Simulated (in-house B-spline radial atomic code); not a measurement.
# Er³¹⁺: excited configurations

How much energy does it take to promote electrons of Er³¹⁺ to other shells? Each configuration is solved by itself and compared with the reference.

Method: Dirac-Hartree-Fock, average of configuration, Fermi nucleus, basis-set limit. Code: in-house B-spline radial atomic code version 1.

### Step 1. The atom as given

| Item | Value |
| --- | --- |
| element | erbium (Z = 68) |
| charge | +31 |
| electrons | 37 |
| configuration | [Kr] 4d1 |
| Hamiltonian | Dirac-Coulomb |
| nucleus | Fermi, rms radius 5.252 fm |

The outer shells:

[Kr] 4d1
```
[Kr] core
4d [↑ ][  ][  ][  ][  ]
```

The boxes draw the filling by Hund's rule, which heavy ions in jj coupling don't follow; these runs average over all states of the configuration.

The run's settings:

```ini
Z = 68
electrons = 37.0
configuration = [Kr] 4d1
hamiltonian = dirac
method = hf
spin_polarised = False
nucleus = fermi
rms_radius = 5.2516
mass_number = 166
atomic_mass = 165.930301067
speed_of_light = 137.035999084
```

The reference is known from an earlier run: -12591.302817 hartree in all. Up to eight levels, counted from the top:

```tsv
orbital	occupation	energy (eV)	<r> (bohr)
3p3/2	4	-2993.12	0.2246
3d3/2	4	-2636.82	0.1982
3d5/2	6	-2593.26	0.2022
4s1/2	2	-1480.22	0.4623
4p1/2	2	-1384.01	0.4626
4p3/2	4	-1325.45	0.4823
4d3/2	0.4	-1188.97	0.4757
4d5/2	0.6	-1176.85	0.4814
```

### Step 2. [Ar] 3d9 4s2 4p6 4d1 7g1

The settings differ from step 1 so:

```diff
@@ -2,3 +2,3 @@
 electrons = 37.0
-configuration = [Kr] 4d1
+configuration = [Ar] 3d9 4s2 4p6 4d1 7g1
 hamiltonian = dirac
```

Main fields of the result record, rounded:

```text
status: converged
iterations: 8
energy [hartree]: {"total": -12506.3542245, "kinetic": 13863.1792181, "nuclear": -29185.567621, "coulomb": 3037.85978971, "exact_exchange": -221.825611255}
breit [hartree]: {"gaunt": 14.0515, "retardation": -1.468165, "frequency_dependence": -0.2186991}
qed [hartree]: {"self_energy": 10.19222, "uehling": -1.746111, "wichmann_kroll": 0.06082193}
recoil [hartree]: 0.02714281
total_with_corrections [hartree]: -12485.455511
orbitals [hartree, bohr; first row names the columns]:
  - ["name", "occ", "eps", "<r>"]
  - ["1s1/2", 2.0, -2172.8303, 0.020369]
  - ["2s1/2", 2.0, -409.153, 0.08572]
  - ["2p1/2", 2.0, -391.20458, 0.071457]
  - ["2p3/2", 4.0, -357.38369, 0.078655]
  - ["3s1/2", 2.0, -128.10143, 0.22088]
  - ["3p1/2", 2.0, -120.33439, 0.21062]
  - ["3p3/2", 4.0, -112.84627, 0.22322]
  - ["3d3/2", 3.6, -100.12937, 0.19643]
  - ["3d5/2", 5.4, -98.500273, 0.20034]
  - ["4s1/2", 2.0, -56.015934, 0.45699]
  - ["4p1/2", 2.0, -52.484663, 0.45647]
  - ["4p3/2", 4.0, -50.263323, 0.47581]
  - ["4d3/2", 0.4, -45.287103, 0.46744]
  - ["4d5/2", 0.6, -44.822457, 0.4731]
  - ["7g7/2", 0.44444, -10.726151, 1.9167]
  - ["7g9/2", 0.55556, -10.720177, 1.9181]
sum_r [bohr^k]: {"-1": 429.217, "1": 10.33307, "2": 7.308208}
energy_minus_base [hartree]: 84.948593
energy_minus_base_with_corrections [hartree]: 84.8791826
```

Run time: 0.72 s. Hardware: 1 thread, shared host.

energy_minus_base is the energy less that of the reference run.

### Step 3. Run with [Ar] 3d9 4s2 4p6 4d1 7s1

The settings differ from step 2 so:

```diff
@@ -2,3 +2,3 @@
 electrons = 37.0
-configuration = [Ar] 3d9 4s2 4p6 4d1 7g1
+configuration = [Ar] 3d9 4s2 4p6 4d1 7s1
 hamiltonian = dirac
```

Result record:

```text
status: converged
iterations: 8
energy [hartree]: {"total": -12509.2380025, "kinetic": 13866.9400944, "nuclear": -29193.7923535, "coulomb": 3039.51061529, "exact_exchange": -221.896358702}
breit [hartree]: {"gaunt": 14.05744, "retardation": -1.468946, "frequency_dependence": -0.2186319}
qed [hartree]: {"self_energy": 10.19687, "uehling": -1.74686, "wichmann_kroll": 0.0608474}
recoil [hartree]: 0.02714527
total_with_corrections [hartree]: -12488.3301463
orbitals [hartree, bohr; first row names the columns]:
  - ["name", "occ", "eps", "<r>"]
  - ["1s1/2", 2.0, -2172.7411, 0.020369]
  - ["2s1/2", 2.0, -409.0911, 0.085721]
  - ["2p1/2", 2.0, -391.135, 0.071458]
  - ["2p3/2", 4.0, -357.31632, 0.078657]
  - ["3s1/2", 2.0, -128.06813, 0.22088]
  - ["3p1/2", 2.0, -120.29522, 0.21064]
  - ["3p3/2", 4.0, -112.80897, 0.22324]
  - ["3d3/2", 3.6, -100.08654, 0.19646]
  - ["3d5/2", 5.4, -98.458094, 0.20037]
  - ["4s1/2", 2.0, -55.998871, 0.45692]
  - ["4p1/2", 2.0, -52.462363, 0.45647]
  - ["4p3/2", 4.0, -50.240875, 0.47581]
  - ["4d3/2", 0.4, -45.262408, 0.46745]
  - ["4d5/2", 0.6, -44.7978, 0.47311]
  - ["7s1/2", 1.0, -13.606648, 1.7707]
sum_r [bohr^k]: {"-1": 429.338, "1": 10.18656, "2": 6.627215}
energy_minus_base [hartree]: 82.064815
energy_minus_base_with_corrections [hartree]: 82.0045473
```

Run time: 0.53 s. Hardware: 1 thread, shared host.

### Step 4. [Ar] 3d9 4s2 4p6 4d1 5g1

The settings differ from step 3 so:

```diff
@@ -2,3 +2,3 @@
 electrons = 37.0
-configuration = [Ar] 3d9 4s2 4p6 4d1 7s1
+configuration = [Ar] 3d9 4s2 4p6 4d1 5g1
 hamiltonian = dirac
```

Result record:

```text
status: converged
iterations: 8
energy [hartree]: {"total": -12516.6892849, "kinetic": 13873.4500704, "nuclear": -29229.6575565, "coulomb": 3061.43766377, "exact_exchange": -221.919462601}
breit [hartree]: {"gaunt": 14.05065, "retardation": -1.468056, "frequency_dependence": -0.2186723}
qed [hartree]: {"self_energy": 10.192, "uehling": -1.746084, "wichmann_kroll": 0.06082102}
recoil [hartree]: 0.02717952
total_with_corrections [hartree]: -12495.7914459
orbitals [hartree, bohr; first row names the columns]:
  - ["name", "occ", "eps", "<r>"]
  - ["1s1/2", 2.0, -2172.1799, 0.020369]
  - ["2s1/2", 2.0, -408.4975, 0.08572]
  - ["2p1/2", 2.0, -390.55006, 0.071456]
  - ["2p3/2", 4.0, -356.72863, 0.078654]
  - ["3s1/2", 2.0, -127.4396, 0.22088]
  - ["3p1/2", 2.0, -119.67302, 0.21062]
  - ["3p3/2", 4.0, -112.18459, 0.22322]
  - ["3d3/2", 3.6, -99.468962, 0.19643]
  - ["3d5/2", 5.4, -97.839729, 0.20034]
  - ["4s1/2", 2.0, -55.37685, 0.45741]
  - ["4p1/2", 2.0, -51.847559, 0.45697]
  - ["4p3/2", 4.0, -49.631861, 0.47642]
  - ["4d3/2", 0.4, -44.657082, 0.46823]
  - ["4d5/2", 0.6, -44.194101, 0.47393]
  - ["5g7/2", 0.44444, -21.066695, 0.81056]
  - ["5g9/2", 0.55556, -21.054046, 0.81156]
sum_r [bohr^k]: {"-1": 429.8654, "1": 9.231749, "2": 3.865545}
energy_minus_base [hartree]: 74.6135326
energy_minus_base_with_corrections [hartree]: 74.5432476
```

Wall time 0.62 s (1 thread, shared host).

### Step 5. Run with [Ar] 3d10 4s2 4p5 4d1 5s1

The settings differ from step 4 so:

```diff
@@ -2,3 +2,3 @@
 electrons = 37.0
-configuration = [Ar] 3d9 4s2 4p6 4d1 5g1
+configuration = [Ar] 3d10 4s2 4p5 4d1 5s1
 hamiltonian = dirac
```

Result record:

```text
status: converged
iterations: 8
energy [hartree]: {"total": -12572.0066332, "kinetic": 13927.9888586, "nuclear": -29396.0516288, "coulomb": 3122.36158443, "exact_exchange": -226.305447438}
breit [hartree]: {"gaunt": 14.10066, "retardation": -1.472158, "frequency_dependence": -0.2165214}
qed [hartree]: {"self_energy": 10.19819, "uehling": -1.747594, "wichmann_kroll": 0.06086969}
recoil [hartree]: 0.02714183
total_with_corrections [hartree]: -12551.056051
orbitals [hartree, bohr; first row names the columns]:
  - ["name", "occ", "eps", "<r>"]
  - ["1s1/2", 2.0, -2169.7181, 0.020368]
  - ["2s1/2", 2.0, -406.02957, 0.085758]
  - ["2p1/2", 2.0, -388.04395, 0.0715]
  - ["2p3/2", 4.0, -354.24059, 0.078715]
  - ["3s1/2", 2.0, -125.96416, 0.22181]
  - ["3p1/2", 2.0, -118.13715, 0.21196]
  - ["3p3/2", 4.0, -110.73517, 0.22476]
  - ["3d3/2", 4.0, -97.680683, 0.19797]
  - ["3d5/2", 6.0, -96.076375, 0.20196]
  - ["4s1/2", 2.0, -54.786502, 0.46056]
  - ["4p1/2", 1.6667, -51.353825, 0.46039]
  - ["4p3/2", 3.3333, -49.185538, 0.47999]
  - ["4d3/2", 0.4, -44.130086, 0.47312]
  - ["4d5/2", 0.6, -43.680166, 0.47879]
  - ["5s1/2", 1.0, -30.105935, 0.80726]
sum_r [bohr^k]: {"-1": 432.3124, "1": 9.012482, "2": 3.709833}
energy_minus_base [hartree]: 19.2961843
energy_minus_base_with_corrections [hartree]: 19.2786426
```

Wall time 0.48 s (1 thread, shared host).

### Step 6. [Ar] 3d10 4s2 4p5 4d1 8d1

The settings differ from step 5 so:

```diff
@@ -2,3 +2,3 @@
 electrons = 37.0
-configuration = [Ar] 3d10 4s2 4p5 4d1 5s1
+configuration = [Ar] 3d10 4s2 4p5 4d1 8d1
 hamiltonian = dirac
```

Result record:

```text
status: converged
iterations: 11
energy [hartree]: {"total": -12550.9584379, "kinetic": 13904.2038452, "nuclear": -29318.8774626, "coulomb": 3089.61129099, "exact_exchange": -225.896111387}
breit [hartree]: {"gaunt": 14.08446, "retardation": -1.470263, "frequency_dependence": -0.2167812}
qed [hartree]: {"self_energy": 10.18306, "uehling": -1.745136, "wichmann_kroll": 0.06078619}
recoil [hartree]: 0.02709309
total_with_corrections [hartree]: -12530.0352197
orbitals [hartree, bohr; first row names the columns]:
  - ["name", "occ", "eps", "<r>"]
  - ["1s1/2", 2.0, -2170.7499, 0.020368]
  - ["2s1/2", 2.0, -406.98484, 0.085757]
  - ["2p1/2", 2.0, -389.02189, 0.071495]
  - ["2p3/2", 4.0, -355.21313, 0.078709]
  - ["3s1/2", 2.0, -126.84816, 0.22179]
  - ["3p1/2", 2.0, -119.04139, 0.21189]
  - ["3p3/2", 4.0, -111.63408, 0.22468]
  - ["3d3/2", 4.0, -98.594854, 0.19788]
  - ["3d5/2", 6.0, -96.988844, 0.20186]
  - ["4s1/2", 2.0, -55.546663, 0.46006]
  - ["4p1/2", 1.6667, -52.141685, 0.45959]
  - ["4p3/2", 3.3333, -49.964359, 0.47897]
  - ["4d3/2", 0.4, -44.848335, 0.47375]
  - ["4d5/2", 0.6, -44.393879, 0.47947]
  - ["8d3/2", 0.4, -9.152377, 2.5549]
  - ["8d5/2", 0.6, -9.1150255, 2.5662]
sum_r [bohr^k]: {"-1": 431.1774, "1": 10.76035, "2": 10.33377}
energy_minus_base [hartree]: 40.3443796
energy_minus_base_with_corrections [hartree]: 40.2994739
```

Run time: 0.84 s. Hardware: 1 thread, shared host.

Radial density 4πr²n(r) and radial functions P(r) = rR(r):

```tsv
r (bohr)	4πr²n	4p3/2	4d5/2	8d5/2
0.00212	17.13	0.0099	0.0001	0.0000
0.00330	31.47	0.0224	0.0003	0.0001
0.00512	52.70	0.0492	0.0011	0.0003
0.00794	77.25	0.1043	0.0038	0.0010
0.0123	93.36	0.2089	0.0126	0.0034
0.0191	89.96	0.3839	0.0400	0.0106
0.0297	84.02	0.6077	0.1174	0.0311
0.0461	108.0	0.7262	0.3033	0.0797
0.0715	117.3	0.4183	0.6464	0.1655
0.111	88.61	-0.4609	1.0077	0.2380
0.172	105.8	-1.0464	0.8249	0.1268
0.267	58.32	0.0320	-0.4004	-0.2242
0.414	28.69	1.6245	-1.6130	-0.1548
0.643	10.32	1.1701	-1.1358	0.4829
0.998	0.3617	0.1781	-0.2286	-0.3642
1.55	0.1425	0.0034	0.0116	0.3689
2.40	0.1945	0.0000	-0.0200	-0.4314
3.73	0.1557	0.0000	-0.0185	-0.3977
5.79	1.294e-05	0.0000	-0.0002	-0.0037
8.98	2.579e-12	0.0000	0.0000	0.0000
```

On the record's full grid the radial density has clear maxima near r = 0.015, 0.057, 0.17, 1.9, 3.0 bohr.

X-ray form factor of the spherical density:

```tsv
sinθ/λ (1/Å)	f (electrons)
0	37.000
0.1	36.342
0.2	35.174
0.3	34.153
0.4	32.868
0.6	29.527
0.8	25.990
1	22.666
1.4	17.506
1.8	13.951
2.5	9.442
4	5.185
6	3.444
```

### Step 7. All configurations in order

| net move | configuration | energy above the reference (eV) | with Breit, QED, recoil (eV) | largest <r> (bohr) |
| --- | --- | --- | --- | --- |
| 4p → 5s | [Ar] 3d10 4s2 4p5 4d1 5s1 | 525.08 | 524.60 | 0.807 |
| 4p → 8d | [Ar] 3d10 4s2 4p5 4d1 8d1 | 1097.83 | 1096.60 | 2.57 |
| 3d → 5g | [Ar] 3d9 4s2 4p6 4d1 5g1 | 2030.34 | 2028.43 | 0.812 |
| 3d → 7s | [Ar] 3d9 4s2 4p6 4d1 7s1 | 2233.10 | 2231.46 | 1.77 |
| 3d → 7g | [Ar] 3d9 4s2 4p6 4d1 7g1 | 2311.57 | 2309.68 | 1.92 |

Quantum defects of the promoted electron, δ = n − ζ/√(−2ε) with ζ = 32 and ε its orbital energy in hartree:

| promotion | δ |
| --- | --- |
| 4p → 5s | 0.876 |
| 4p → 8d | 0.511 |
| 3d → 5g | 0.069 |
| 3d → 7s | 0.866 |
| 3d → 7g | 0.090 |

**Reading.** At the bottom stands 4p → 5s (525.08 eV), at the top 3d → 7g (2311.57 eV). 3 of them lie more than 2 % above the ionisation threshold that Koopmans' theorem gives (1176.85 eV), where such states can decay by emitting an electron. Two partly filled shells share a symmetry and can mix in the average, which may lower the energy, for: 4p → 8d; 3d → 5g; 3d → 7s; 3d → 7g. These are averages over configurations, without correlation, not spectroscopic levels.
